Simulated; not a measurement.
# GeH− (singlet): SPW92, PBE, r2SCAN, PBE0, B3LYP over a scan of the distance Ge1–H2, aug-cc-pVTZ

Aim: run GeH− (singlet) with these functionals over a scan of the distance Ge1–H2, and hold them against the top wave-function level at the same points.

Program: an electronic-structure code, Gaussian basis. Level of theory: aug-cc-pVTZ, all electrons in the functionals. These are calculated values, not measurements.

The runs, in order: SPW92, PBE, r2SCAN, PBE0, B3LYP, at 1.466 Å; 1.633 Å; 1.812 Å; 2.238 Å; 3.039 Å; 4.414 Å.

3 further runs of the same task are left out: 3 that didn't finish.

### Step 1. The system

The geometry derives from a PBE0/def2-TZVPD stationary point (not a proven minimum). One bond is set to the value named and the two fragments are kept rigid. No spin-orbit coupling is included. The filled d shell of Ge may be among the frozen orbitals whatever the setting's name suggests; the logs give the count.

2 atoms, charge -1, spin multiplicity 1.

Atoms are counted from 1 here; the program's logs count them from 0.

Bond lengths: Ge1–H2 1.633 Å.

No dispersion term is added. B3LYP takes the VWN-RPA correlation.

The geometry shown and the zero of energy belong to the point 1.633 Å. The yardstick, UCCSD(T), and other wave-function levels (R restricted, U unrestricted, valence and pair active spaces) come from earlier runs.

### Step 2. SPW92, 1.466 Å

in.yaml

```yaml
crystal:
  periodic: [false, false, false]
  atoms:
    - {symbol: Ge, position_ang: [0.000000, 0.000000, 0.000000]}
    - {symbol: H, position_ang: [0.000000, 0.000000, 1.466000]}
basis:
  gaussian: {orbitals: aug-cc-pVTZ}
total_charge: -1
magnetization: {spin_polarized: true, initial_magnetization: 0}
hamiltonian: {xc: {name: SPW92}}
```

Run with:

```
> dft run in.yaml --threads 1 --pin off --events-out ev --progress --plain --max-ram 3956MiB --backend cpu
```

Standard output (excerpt; [...] marks lines left out):

```text
Functional definition: SPW92
  name "SPW92"
  cite "Dirac, Proc. Camb. Phil. Soc. 26, 376 (1930) doi:10.1017/S0305004100016108"
  cite "Slater, Phys. Rev. 81, 385 (1951) doi:10.1103/PhysRev.81.385"
  cite "Perdew & Wang, Phys. Rev. B 45, 13244 (1992) doi:10.1103/PhysRevB.45.13244"
[...]
499 factors; their error is unknown
[...]
mean field -56447.89568104 eV, -2074.4219045203 hartree, gradient 2.4e-5 eV, S^2 1.002296; 10 other end points of the search recorded, 0 dependent functions left out
reference -56447.89570869 eV, -2074.4219055365 hartree; 17, 17 occupied and 65, 65 virtual orbitals, 499 factors
Total energy: -56447.89570869 eV, -2074.4219055365 hartree
```

Wall time 5.5 s (1 thread of AMD EPYC 7R13, shared host).

From the report: ⟨S²⟩ of the determinant 1.002 (pure singlet: 0.00). The determinant is far from a pure spin state, so its energy mixes those of several spin states (harmless only where they are near-degenerate, as at dissociation).

### Step 3. SPW92, 1.633 Å

Changes to in.yaml since step 2:

```diff
@@ -4,3 +4,3 @@
     - {symbol: Ge, position_ang: [0.000000, 0.000000, 0.000000]}
-    - {symbol: H, position_ang: [0.000000, 0.000000, 1.466000]}
+    - {symbol: H, position_ang: [0.000000, 0.000000, 1.633171]}
 basis:
```

Launched as before.

Standard output (excerpt; [...] marks lines left out):

```text
Functional definition: SPW92
  name "SPW92"
  cite "Dirac, Proc. Camb. Phil. Soc. 26, 376 (1930) doi:10.1017/S0305004100016108"
  cite "Slater, Phys. Rev. 81, 385 (1951) doi:10.1103/PhysRev.81.385"
  cite "Perdew & Wang, Phys. Rev. B 45, 13244 (1992) doi:10.1103/PhysRevB.45.13244"
[...]
499 factors; their error is unknown
[...]
mean field -56448.07257271 eV, -2074.4284051692 hartree, gradient 2.0e-5 eV, S^2 1.002269; 11 other end points of the search recorded, 0 dependent functions left out
reference -56448.07260099 eV, -2074.4284062087 hartree; 17, 17 occupied and 65, 65 virtual orbitals, 499 factors
Total energy: -56448.07260099 eV, -2074.4284062087 hartree
```

Run time: 4.2 s. Hardware: 1 thread of AMD EPYC 7R13, shared host.

From the report: ⟨S²⟩ of the determinant 1.002 (pure singlet: 0.00). The determinant is far from a pure spin state, so its energy mixes those of several spin states (harmless only where they are near-degenerate, as at dissociation).

### Step 4. SPW92, 1.812 Å

Changes to in.yaml since step 3:

```diff
@@ -4,3 +4,3 @@
     - {symbol: Ge, position_ang: [0.000000, 0.000000, 0.000000]}
-    - {symbol: H, position_ang: [0.000000, 0.000000, 1.633171]}
+    - {symbol: H, position_ang: [0.000000, 0.000000, 1.812000]}
 basis:
```

Same command.

Standard output (excerpt; [...] marks lines left out):

```text
Functional definition: SPW92
  name "SPW92"
  cite "Dirac, Proc. Camb. Phil. Soc. 26, 376 (1930) doi:10.1017/S0305004100016108"
  cite "Slater, Phys. Rev. 81, 385 (1951) doi:10.1103/PhysRev.81.385"
  cite "Perdew & Wang, Phys. Rev. B 45, 13244 (1992) doi:10.1103/PhysRevB.45.13244"
[...]
499 factors; their error is unknown
[...]
mean field -56447.93315042 eV, -2074.4232814946 hartree, gradient 2.1e-5 eV, S^2 1.002257; 11 other end points of the search recorded, 0 dependent functions left out
reference -56447.93317943 eV, -2074.4232825607 hartree; 17, 17 occupied and 65, 65 virtual orbitals, 499 factors
Total energy: -56447.93317943 eV, -2074.4232825607 hartree
```

Wall time 4.5 s (1 thread of AMD EPYC 7R13, shared host).

From the report: ⟨S²⟩ of the determinant 1.002 (pure singlet: 0.00). The determinant is far from a pure spin state, so its energy mixes those of several spin states (harmless only where they are near-degenerate, as at dissociation).

From 1.633 Å: +3.2 kcal/mol.

### Step 5. SPW92, 2.238 Å

Changes to in.yaml since step 4:

```diff
@@ -4,3 +4,3 @@
     - {symbol: Ge, position_ang: [0.000000, 0.000000, 0.000000]}
-    - {symbol: H, position_ang: [0.000000, 0.000000, 1.812000]}
+    - {symbol: H, position_ang: [0.000000, 0.000000, 2.238000]}
 basis:
```

The command is unchanged.

Standard output (excerpt; [...] marks lines left out):

```text
Functional definition: SPW92
  name "SPW92"
  cite "Dirac, Proc. Camb. Phil. Soc. 26, 376 (1930) doi:10.1017/S0305004100016108"
  cite "Slater, Phys. Rev. 81, 385 (1951) doi:10.1103/PhysRev.81.385"
  cite "Perdew & Wang, Phys. Rev. B 45, 13244 (1992) doi:10.1103/PhysRevB.45.13244"
[...]
499 factors; their error is unknown
[...]
mean field -56447.19421733 eV, -2074.3961262043 hartree, gradient 9.1e-6 eV, S^2 1.002271; 8 other end points of the search recorded, 0 dependent functions left out
reference -56447.19424862 eV, -2074.3961273545 hartree; 17, 17 occupied and 65, 65 virtual orbitals, 499 factors
Total energy: -56447.19424862 eV, -2074.3961273545 hartree
```

Run time: 4.7 s. Hardware: 1 thread of AMD EPYC 7R13, shared host.

From the report: ⟨S²⟩ of the determinant 1.002 (pure singlet: 0.00). The determinant is far from a pure spin state, so its energy mixes those of several spin states (harmless only where they are near-degenerate, as at dissociation).

From 1.633 Å: +20.3 kcal/mol.

### Step 6. SPW92, 3.039 Å

Changes to in.yaml since step 5:

```diff
@@ -4,3 +4,3 @@
     - {symbol: Ge, position_ang: [0.000000, 0.000000, 0.000000]}
-    - {symbol: H, position_ang: [0.000000, 0.000000, 2.238000]}
+    - {symbol: H, position_ang: [0.000000, 0.000000, 3.039000]}
 basis:
```

Same command.

Standard output (excerpt; [...] marks lines left out):

```text
Functional definition: SPW92
  name "SPW92"
  cite "Dirac, Proc. Camb. Phil. Soc. 26, 376 (1930) doi:10.1017/S0305004100016108"
  cite "Slater, Phys. Rev. 81, 385 (1951) doi:10.1103/PhysRev.81.385"
  cite "Perdew & Wang, Phys. Rev. B 45, 13244 (1992) doi:10.1103/PhysRevB.45.13244"
[...]
499 factors; their error is unknown
[...]
mean field -56446.01132577 eV, -2074.3526557415 hartree, gradient 2.1e-5 eV, S^2 1.002335; 13 other end points of the search recorded, 0 dependent functions left out
reference -56446.01135891 eV, -2074.3526569593 hartree; 17, 17 occupied and 65, 65 virtual orbitals, 499 factors
Total energy: -56446.01135891 eV, -2074.3526569593 hartree
```

Wall time 6.5 s (1 thread of AMD EPYC 7R13, shared host).

From the report: ⟨S²⟩ of the determinant 1.002 (pure singlet: 0.00). The determinant is far from a pure spin state, so its energy mixes those of several spin states (harmless only where they are near-degenerate, as at dissociation).

From 1.633 Å: +47.5 kcal/mol.

### Step 7. SPW92, 4.414 Å

Changes to in.yaml since step 6:

```diff
@@ -4,3 +4,3 @@
     - {symbol: Ge, position_ang: [0.000000, 0.000000, 0.000000]}
-    - {symbol: H, position_ang: [0.000000, 0.000000, 3.039000]}
+    - {symbol: H, position_ang: [0.000000, 0.000000, 4.414000]}
 basis:
```

The command is unchanged.

Standard output (excerpt; [...] marks lines left out):

```text
Functional definition: SPW92
  name "SPW92"
  cite "Dirac, Proc. Camb. Phil. Soc. 26, 376 (1930) doi:10.1017/S0305004100016108"
  cite "Slater, Phys. Rev. 81, 385 (1951) doi:10.1103/PhysRev.81.385"
  cite "Perdew & Wang, Phys. Rev. B 45, 13244 (1992) doi:10.1103/PhysRevB.45.13244"
[...]
499 factors; their error is unknown
[...]
mean field -56445.31727838 eV, -2074.3271499702 hartree, gradient 4.6e-6 eV, S^2 1.446232; 27 other end points of the search recorded, 0 dependent functions left out
reference -56445.31731611 eV, -2074.3271513569 hartree; 17, 17 occupied and 65, 65 virtual orbitals, 499 factors
Total energy: -56445.31731611 eV, -2074.3271513569 hartree
```

Wall time 11 s (1 thread of AMD EPYC 7R13, shared host).

From the report: ⟨S²⟩ of the determinant 1.446 (pure singlet: 0.00). The determinant is far from a pure spin state, so its energy mixes those of several spin states (harmless only where they are near-degenerate, as at dissociation).

From 1.633 Å: +63.5 kcal/mol.

### Step 8. PBE, 1.466 Å

in.yaml

```yaml
crystal:
  periodic: [false, false, false]
  atoms:
    - {symbol: Ge, position_ang: [0.000000, 0.000000, 0.000000]}
    - {symbol: H, position_ang: [0.000000, 0.000000, 1.466000]}
basis:
  gaussian: {orbitals: aug-cc-pVTZ}
total_charge: -1
magnetization: {spin_polarized: true, initial_magnetization: 0}
hamiltonian: {xc: {name: PBE}}
output: {orbitals: {seedname: orbitals}}
```

The command is unchanged.

Standard output (excerpt; [...] marks lines left out):

```text
Functional definition: PBE
  name "PBE"
  cite "Perdew, Burke & Ernzerhof, Phys. Rev. Lett. 77, 3865 (1996) doi:10.1103/PhysRevLett.77.3865"
  parent pbe
[...]
499 factors; their error is unknown
[...]
mean field -56525.69512776 eV, -2077.2809814528 hartree, gradient 7.0e-6 eV, S^2 1.006210; 8 other end points of the search recorded, 0 dependent functions left out
reference -56525.69515931 eV, -2077.2809826125 hartree; 17, 17 occupied and 65, 65 virtual orbitals, 499 factors
Total energy: -56525.69515931 eV, -2077.2809826125 hartree
```

It took 11 s on 1 thread of AMD EPYC 7R13, shared host.

From the report: ⟨S²⟩ of the determinant 1.006 (pure singlet: 0.00). The determinant is far from a pure spin state, so its energy mixes those of several spin states (harmless only where they are near-degenerate, as at dissociation).

### Step 9. PBE, 1.633 Å

Changes to in.yaml since step 8:

```diff
@@ -4,3 +4,3 @@
     - {symbol: Ge, position_ang: [0.000000, 0.000000, 0.000000]}
-    - {symbol: H, position_ang: [0.000000, 0.000000, 1.466000]}
+    - {symbol: H, position_ang: [0.000000, 0.000000, 1.633171]}
 basis:
```

Same command.

Standard output (excerpt; [...] marks lines left out):

```text
Functional definition: PBE
  name "PBE"
  cite "Perdew, Burke & Ernzerhof, Phys. Rev. Lett. 77, 3865 (1996) doi:10.1103/PhysRevLett.77.3865"
  parent pbe
[...]
499 factors; their error is unknown
[...]
mean field -56525.90007083 eV, -2077.2885129720 hartree, gradient 2.6e-5 eV, S^2 1.006149; 8 other end points of the search recorded, 0 dependent functions left out
reference -56525.90010305 eV, -2077.2885141560 hartree; 17, 17 occupied and 65, 65 virtual orbitals, 499 factors
Total energy: -56525.90010305 eV, -2077.2885141560 hartree
```

Wall time 10 s (1 thread of AMD EPYC 7R13, shared host).

From the report: ⟨S²⟩ of the determinant 1.006 (pure singlet: 0.00). The determinant is far from a pure spin state, so its energy mixes those of several spin states (harmless only where they are near-degenerate, as at dissociation).

### Step 10. PBE, 1.812 Å

Changes to in.yaml since step 9:

```diff
@@ -4,3 +4,3 @@
     - {symbol: Ge, position_ang: [0.000000, 0.000000, 0.000000]}
-    - {symbol: H, position_ang: [0.000000, 0.000000, 1.633171]}
+    - {symbol: H, position_ang: [0.000000, 0.000000, 1.812000]}
 basis:
```

The command is unchanged.

Standard output (excerpt; [...] marks lines left out):

```text
Functional definition: PBE
  name "PBE"
  cite "Perdew, Burke & Ernzerhof, Phys. Rev. Lett. 77, 3865 (1996) doi:10.1103/PhysRevLett.77.3865"
  parent pbe
[...]
499 factors; their error is unknown
[...]
mean field -56525.78657603 eV, -2077.2843421150 hartree, gradient 2.2e-5 eV, S^2 1.006121; 8 other end points of the search recorded, 0 dependent functions left out
reference -56525.78660896 eV, -2077.2843433249 hartree; 17, 17 occupied and 65, 65 virtual orbitals, 499 factors
Total energy: -56525.78660896 eV, -2077.2843433249 hartree
```

It took 10 s on 1 thread of AMD EPYC 7R13, shared host.

From the report: ⟨S²⟩ of the determinant 1.006 (pure singlet: 0.00). The determinant is far from a pure spin state, so its energy mixes those of several spin states (harmless only where they are near-degenerate, as at dissociation).

From 1.633 Å: +2.6 kcal/mol.

### Step 11. PBE, 2.238 Å

Changes to in.yaml since step 10:

```diff
@@ -4,3 +4,3 @@
     - {symbol: Ge, position_ang: [0.000000, 0.000000, 0.000000]}
-    - {symbol: H, position_ang: [0.000000, 0.000000, 1.812000]}
+    - {symbol: H, position_ang: [0.000000, 0.000000, 2.238000]}
 basis:
```

Same command.

Standard output (excerpt; [...] marks lines left out):

```text
Functional definition: PBE
  name "PBE"
  cite "Perdew, Burke & Ernzerhof, Phys. Rev. Lett. 77, 3865 (1996) doi:10.1103/PhysRevLett.77.3865"
  parent pbe
[...]
499 factors; their error is unknown
[...]
mean field -56525.10222565 eV, -2077.2591927021 hartree, gradient 1.2e-5 eV, S^2 1.006133; 8 other end points of the search recorded, 0 dependent functions left out
reference -56525.10226086 eV, -2077.2591939962 hartree; 17, 17 occupied and 65, 65 virtual orbitals, 499 factors
Total energy: -56525.10226086 eV, -2077.2591939962 hartree
```

It took 9 s on 1 thread of AMD EPYC 7R13, shared host.

From the report: ⟨S²⟩ of the determinant 1.006 (pure singlet: 0.00). The determinant is far from a pure spin state, so its energy mixes those of several spin states (harmless only where they are near-degenerate, as at dissociation).

From 1.633 Å: +18.4 kcal/mol.

### Step 12. PBE, 3.039 Å

Changes to in.yaml since step 11:

```diff
@@ -4,3 +4,3 @@
     - {symbol: Ge, position_ang: [0.000000, 0.000000, 0.000000]}
-    - {symbol: H, position_ang: [0.000000, 0.000000, 2.238000]}
+    - {symbol: H, position_ang: [0.000000, 0.000000, 3.039000]}
 basis:
```

Launched as before.

Standard output (excerpt; [...] marks lines left out):

```text
Functional definition: PBE
  name "PBE"
  cite "Perdew, Burke & Ernzerhof, Phys. Rev. Lett. 77, 3865 (1996) doi:10.1103/PhysRevLett.77.3865"
  parent pbe
[...]
499 factors; their error is unknown
[...]
mean field -56524.00086488 eV, -2077.2187184405 hartree, gradient 4.4e-6 eV, S^2 1.006215; 15 other end points of the search recorded, 0 dependent functions left out
reference -56524.00090123 eV, -2077.2187197762 hartree; 17, 17 occupied and 65, 65 virtual orbitals, 499 factors
Total energy: -56524.00090123 eV, -2077.2187197762 hartree
```

It took 12 s on 1 thread of AMD EPYC 7R13, shared host.

From the report: ⟨S²⟩ of the determinant 1.006 (pure singlet: 0.00). The determinant is far from a pure spin state, so its energy mixes those of several spin states (harmless only where they are near-degenerate, as at dissociation).

From 1.633 Å: +43.8 kcal/mol.

### Step 13. PBE, 4.414 Å

Changes to in.yaml since step 12:

```diff
@@ -4,3 +4,3 @@
     - {symbol: Ge, position_ang: [0.000000, 0.000000, 0.000000]}
-    - {symbol: H, position_ang: [0.000000, 0.000000, 3.039000]}
+    - {symbol: H, position_ang: [0.000000, 0.000000, 4.414000]}
 basis:
```

Launched as before.

Standard output (excerpt; [...] marks lines left out):

```text
Functional definition: PBE
  name "PBE"
  cite "Perdew, Burke & Ernzerhof, Phys. Rev. Lett. 77, 3865 (1996) doi:10.1103/PhysRevLett.77.3865"
  parent pbe
[...]
499 factors; their error is unknown
[...]
mean field -56523.41205569 eV, -2077.1970801020 hartree, gradient 6.3e-6 eV, S^2 1.477957; 19 other end points of the search recorded, 0 dependent functions left out
reference -56523.41209760 eV, -2077.1970816420 hartree; 17, 17 occupied and 65, 65 virtual orbitals, 499 factors
Total energy: -56523.41209760 eV, -2077.1970816420 hartree
```

It took 21 s on 1 thread of AMD EPYC 7R13, shared host.

From the report: ⟨S²⟩ of the determinant 1.478 (pure singlet: 0.00). The determinant is far from a pure spin state, so its energy mixes those of several spin states (harmless only where they are near-degenerate, as at dissociation).

From 1.633 Å: +57.4 kcal/mol.

### Step 14. r2SCAN, 1.466 Å

in.yaml

```yaml
crystal:
  periodic: [false, false, false]
  atoms:
    - {symbol: Ge, position_ang: [0.000000, 0.000000, 0.000000]}
    - {symbol: H, position_ang: [0.000000, 0.000000, 1.466000]}
basis:
  gaussian: {orbitals: aug-cc-pVTZ}
total_charge: -1
magnetization: {spin_polarized: true, initial_magnetization: 0}
hamiltonian: {xc: {name: r2SCAN}}
output: {forces: true}
```

Same command.

Standard output (excerpt; [...] marks lines left out):

```text
Functional definition: r2SCAN
  name "r2SCAN"
  cite "Furness, Kaplan, Ning, Perdew & Sun, J. Phys. Chem. Lett. 11, 8208 (2020) doi:10.1021/acs.jpclett.0c02405"
  cite "Furness, Kaplan, Ning, Perdew & Sun, J. Phys. Chem. Lett. 11, 9248 (2020) doi:10.1021/acs.jpclett.0c03077"
  parent r2scan
[...]
499 factors; their error is unknown
[...]
mean field -56534.11283075 eV, -2077.5903263321 hartree, gradient 2.6e-5 eV, S^2 1.014528; 8 other end points of the search recorded, 0 dependent functions left out
[...]
reference -56534.11289110 eV, -2077.5903285499 hartree; 17, 17 occupied and 65, 65 virtual orbitals, 499 factors
Total energy: -56534.11289110 eV, -2077.5903285499 hartree
Atom 0 at     0.000000     0.000000     0.000000 Å, force     0.000000     0.000000    -2.450018 eV/Å
Atom 1 at     0.000000     0.000000     1.466000 Å, force    -0.000000    -0.000000     2.450018 eV/Å
Dipole moment:    -0.000000     0.000000     0.034728 e Å
```

It took 22 s on 1 thread of AMD EPYC 7R13, shared host.

From the report: ⟨S²⟩ of the determinant 1.015 (pure singlet: 0.00). The determinant is far from a pure spin state, so its energy mixes those of several spin states (harmless only where they are near-degenerate, as at dissociation).

### Step 15. r2SCAN, 1.633 Å

Changes to in.yaml since step 14:

```diff
@@ -4,3 +4,3 @@
     - {symbol: Ge, position_ang: [0.000000, 0.000000, 0.000000]}
-    - {symbol: H, position_ang: [0.000000, 0.000000, 1.466000]}
+    - {symbol: H, position_ang: [0.000000, 0.000000, 1.633171]}
 basis:
```

Same command.

Standard output (excerpt; [...] marks lines left out):

```text
Functional definition: r2SCAN
  name "r2SCAN"
  cite "Furness, Kaplan, Ning, Perdew & Sun, J. Phys. Chem. Lett. 11, 8208 (2020) doi:10.1021/acs.jpclett.0c02405"
  cite "Furness, Kaplan, Ning, Perdew & Sun, J. Phys. Chem. Lett. 11, 9248 (2020) doi:10.1021/acs.jpclett.0c03077"
  parent r2scan
[...]
499 factors; their error is unknown
[...]
mean field -56534.27964449 eV, -2077.5964566241 hartree, gradient 1.4e-5 eV, S^2 1.014552; 9 other end points of the search recorded, 0 dependent functions left out
[...]
reference -56534.27970518 eV, -2077.5964588543 hartree; 17, 17 occupied and 65, 65 virtual orbitals, 499 factors
Total energy: -56534.27970518 eV, -2077.5964588543 hartree
Atom 0 at     0.000000     0.000000     0.000000 Å, force    -0.000000     0.000000     0.134772 eV/Å
Atom 1 at     0.000000     0.000000     1.633171 Å, force    -0.000000    -0.000000    -0.134772 eV/Å
Dipole moment:    -0.000000     0.000000    -0.085941 e Å
```

It took 17 s on 1 thread of AMD EPYC 7R13, shared host.

From the report: ⟨S²⟩ of the determinant 1.015 (pure singlet: 0.00). The determinant is far from a pure spin state, so its energy mixes those of several spin states (harmless only where they are near-degenerate, as at dissociation).

### Step 16. r2SCAN, 1.812 Å

Changes to in.yaml since step 15:

```diff
@@ -4,3 +4,3 @@
     - {symbol: Ge, position_ang: [0.000000, 0.000000, 0.000000]}
-    - {symbol: H, position_ang: [0.000000, 0.000000, 1.633171]}
+    - {symbol: H, position_ang: [0.000000, 0.000000, 1.812000]}
 basis:
```

The command is unchanged.

Standard output (excerpt; [...] marks lines left out):

```text
Functional definition: r2SCAN
  name "r2SCAN"
  cite "Furness, Kaplan, Ning, Perdew & Sun, J. Phys. Chem. Lett. 11, 8208 (2020) doi:10.1021/acs.jpclett.0c02405"
  cite "Furness, Kaplan, Ning, Perdew & Sun, J. Phys. Chem. Lett. 11, 9248 (2020) doi:10.1021/acs.jpclett.0c03077"
  parent r2scan
[...]
499 factors; their error is unknown
[...]
mean field -56534.12931847 eV, -2077.5909322446 hartree, gradient 2.8e-5 eV, S^2 1.014640; 8 other end points of the search recorded, 0 dependent functions left out
[...]
reference -56534.12937951 eV, -2077.5909344879 hartree; 17, 17 occupied and 65, 65 virtual orbitals, 499 factors
Total energy: -56534.12937951 eV, -2077.5909344879 hartree
Atom 0 at     0.000000     0.000000     0.000000 Å, force    -0.000000     0.000000     1.363996 eV/Å
Atom 1 at     0.000000     0.000000     1.812000 Å, force     0.000000    -0.000000    -1.363996 eV/Å
Dipole moment:     0.000000    -0.000000    -0.226678 e Å
```

Wall time 18 s (1 thread of AMD EPYC 7R13, shared host).

From the report: ⟨S²⟩ of the determinant 1.015 (pure singlet: 0.00). The determinant is far from a pure spin state, so its energy mixes those of several spin states (harmless only where they are near-degenerate, as at dissociation).

From 1.633 Å: +3.5 kcal/mol.

[end of part 1 of 3]
